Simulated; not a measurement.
# HoNb3I: from a guess to a relaxed structure, part 3 of 3

Where does this trial cell of HoNb3I go when cell and atoms are let free?

DFT PBE, scalar-relativistic, plane waves, PAW; 4f electrons in the core of a trivalent norm-conserving potential. The steps go on from the part before.

## Step 6: Outcome

What follows sums up all 3 parts. Changes of volume or cell count from the first structure of part 1.

| quantity | value |
| --- | --- |
| symmetry at the end (tolerance 0.05 Å) | space group Pm-3m (No. 221) |
| conventional cell | a = 5.054 Å, b = 5.054 Å, c = 5.054 Å, α = 90.00°, β = 90.00°, γ = 90.00° |
| volume | 25.82 Å³/atom |
| energy over the elements | +1.21 eV/atom |
| gap on the mesh | none (metal) |

**Reading.** The space group Pm-3m (No. 221) is kept, and the volume per atom grows by 11.4 % from the first guess. With a positive formation energy it can't be a ground state. No finished test with a distortion of lower symmetry is shown, so the end may be a saddle point. The runs treat Ho, I without spin-orbit coupling. A spin-polarised run here lost its starting moments, which speaks against magnetism, though one start doesn't rule it out. The lanthanide's 4f electrons sit in the core of its potential, so it is trivalent by construction and shows no f bands or moments. Other magnetic orders were not searched.

Wall times with 5 atoms in the input, where recorded: PBE single point (2 runs), 7.5 to 32 s each; PBE cell relaxation (2 runs), 41 s to 2 min each. They ran on one thread of Arm Neoverse V1. Each time covers all that its run computed. The hosts were shared, so the times are rough. The program was a development build.
